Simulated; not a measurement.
# GePt2: what a guessed cell relaxes into

The task: take a trial cell of GePt2 to zero force and stress.

Computed with an electronic-structure code (DFT PBE, scalar-relativistic, plane waves, PAW, unless a step's input says otherwise).

3 further runs of the same task are left out: 2 that didn't finish, 1 set aside as unsound or not needed.

**1. The starting structure**

The structure is hexagonal, space group P-62m (No. 189). The conventional cell has a = 6.744 Å, b = 6.744 Å, c = 3.541 Å, α = 90.00°, β = 90.00°, γ = 120.00°. Around Ge (site symmetry -6) lie 9 Pt at 2.44 to 2.76 Å. Ge (site symmetry -62m) has 9 Pt at 2.55 to 2.60 Å as nearest neighbours. Around Pt (site symmetry m2m) lie 5 Ge at 2.55 to 2.76 Å and 6 Pt at 2.89 to 2.90 Å. Around Pt (site symmetry m2m) lie 4 Ge at 2.44 to 2.60 Å.

As a file:

```xyz
9
Lattice="6.7440 0.0000 0.0000 -3.3720 5.8405 0.0000 0.0000 0.0000 3.5410" Properties=species:S:1:pos:R:3 pbc="T T T"
Ge    3.3720    1.9468    0.0000
Ge    0.0000    3.8936    0.0000
Ge    0.0000    0.0000    1.7705
Pt    4.1935    0.0000    1.7705
Pt    1.2752    2.2088    1.7705
Pt   -2.0967    3.6317    1.7705
Pt   -0.9545    1.6533    0.0000
Pt    2.4175    4.1872    0.0000
Pt    1.9090    0.0000    0.0000
```

The start is a polymorph listed in a database, not an invented cell.

**2. The guess as it stands, on a coarse mesh**

input.yaml reads:

```yaml
crystal:
  lattice:
    - [6.74398707, 0.0, 0.0]
    - [-3.37199354, 5.84046413, 0.0]
    - [0.0, 0.0, 3.5409627]
  atoms:
    - { symbol: Ge, position: [0.66666667, 0.33333333, 0.0] }
    - { symbol: Ge, position: [0.33333333, 0.66666667, 0.0] }
    - { symbol: Ge, position: [0.0, 0.0, 0.5] }
    - { symbol: Pt, position: [0.62181239, 0.0, 0.5] }
    - { symbol: Pt, position: [0.37818761, 0.37818761, 0.5] }
    - { symbol: Pt, position: [0.0, 0.62181239, 0.5] }
    - { symbol: Pt, position: [0.0, 0.2830725, 0.0] }
    - { symbol: Pt, position: [0.7169275, 0.7169275, 0.0] }
    - { symbol: Pt, position: [0.2830725, 0.0, 0.0] }
basis:
  ecutwfc: 420
kpoints:
  mp_grid: { grid: [3, 3, 6] }
hamiltonian:
  xc: pbe
scf:
  occupations: { method: gaussian, width: 0.1 }
  lower_state_search: "off"
output:
  forces: true
  stress: true
  eigenvalues: true
```

Launch:

```
dft run input.yaml --threads 1 --pin off --max-ram 2560MiB --backend cpu --events-out ev --progress --plain --runs-dir out
```

Standard output (excerpt; [...] marks lines left out):

```text
[...]
SCF converged after 7 iterations
Free energy (F): -88026.144821 eV
[...]
E sigma→0 (E₀):  -88026.139764 eV
Entropy (-TS):   -0.010115 eV (-1.124 meV/atom)
Fermi energy:    19.884992 eV
[...]
--- Forces (eV/Å), atoms counted from 1 ---
  atom   1  Ge    -0.00000000    -0.00000000     0.00000000
  atom   2  Ge    -0.00000000    -0.00000000     0.00000000
  atom   3  Ge    -0.00000000     0.00000000     0.00000000
  atom   4  Pt    -0.03945984    -0.00000000     0.00000000
  atom   5  Pt     0.01972992     0.03417322     0.00000000
  atom   6  Pt     0.01972992    -0.03417322     0.00000000
  atom   7  Pt    -0.00209800     0.00363385     0.00000000
  atom   8  Pt    -0.00209800    -0.00363385     0.00000000
[...]
--- Stress (GPa, compression-positive) ---
        5.535275       0.000000       0.000000
       -0.000000       5.535275       0.000000
        0.000000       0.000000       3.054378
  P = ⅓ Tr σ = 4.7083 GPa (47.083 kbar)
--- Band table (eV; the first three rows and the last of 12) ---
[...]
```

Run time: 12 s. Hardware: 1 thread of Intel Xeon at 2.70GHz, shared host; peak memory 0.45 GiB.

The probe gives pressure 4.7 GPa, largest force 0.04 eV/Å, gap on this mesh none (metal). A guess like this is first relaxed loosely on the coarse mesh.

(Part 1 of 3 ends here.)
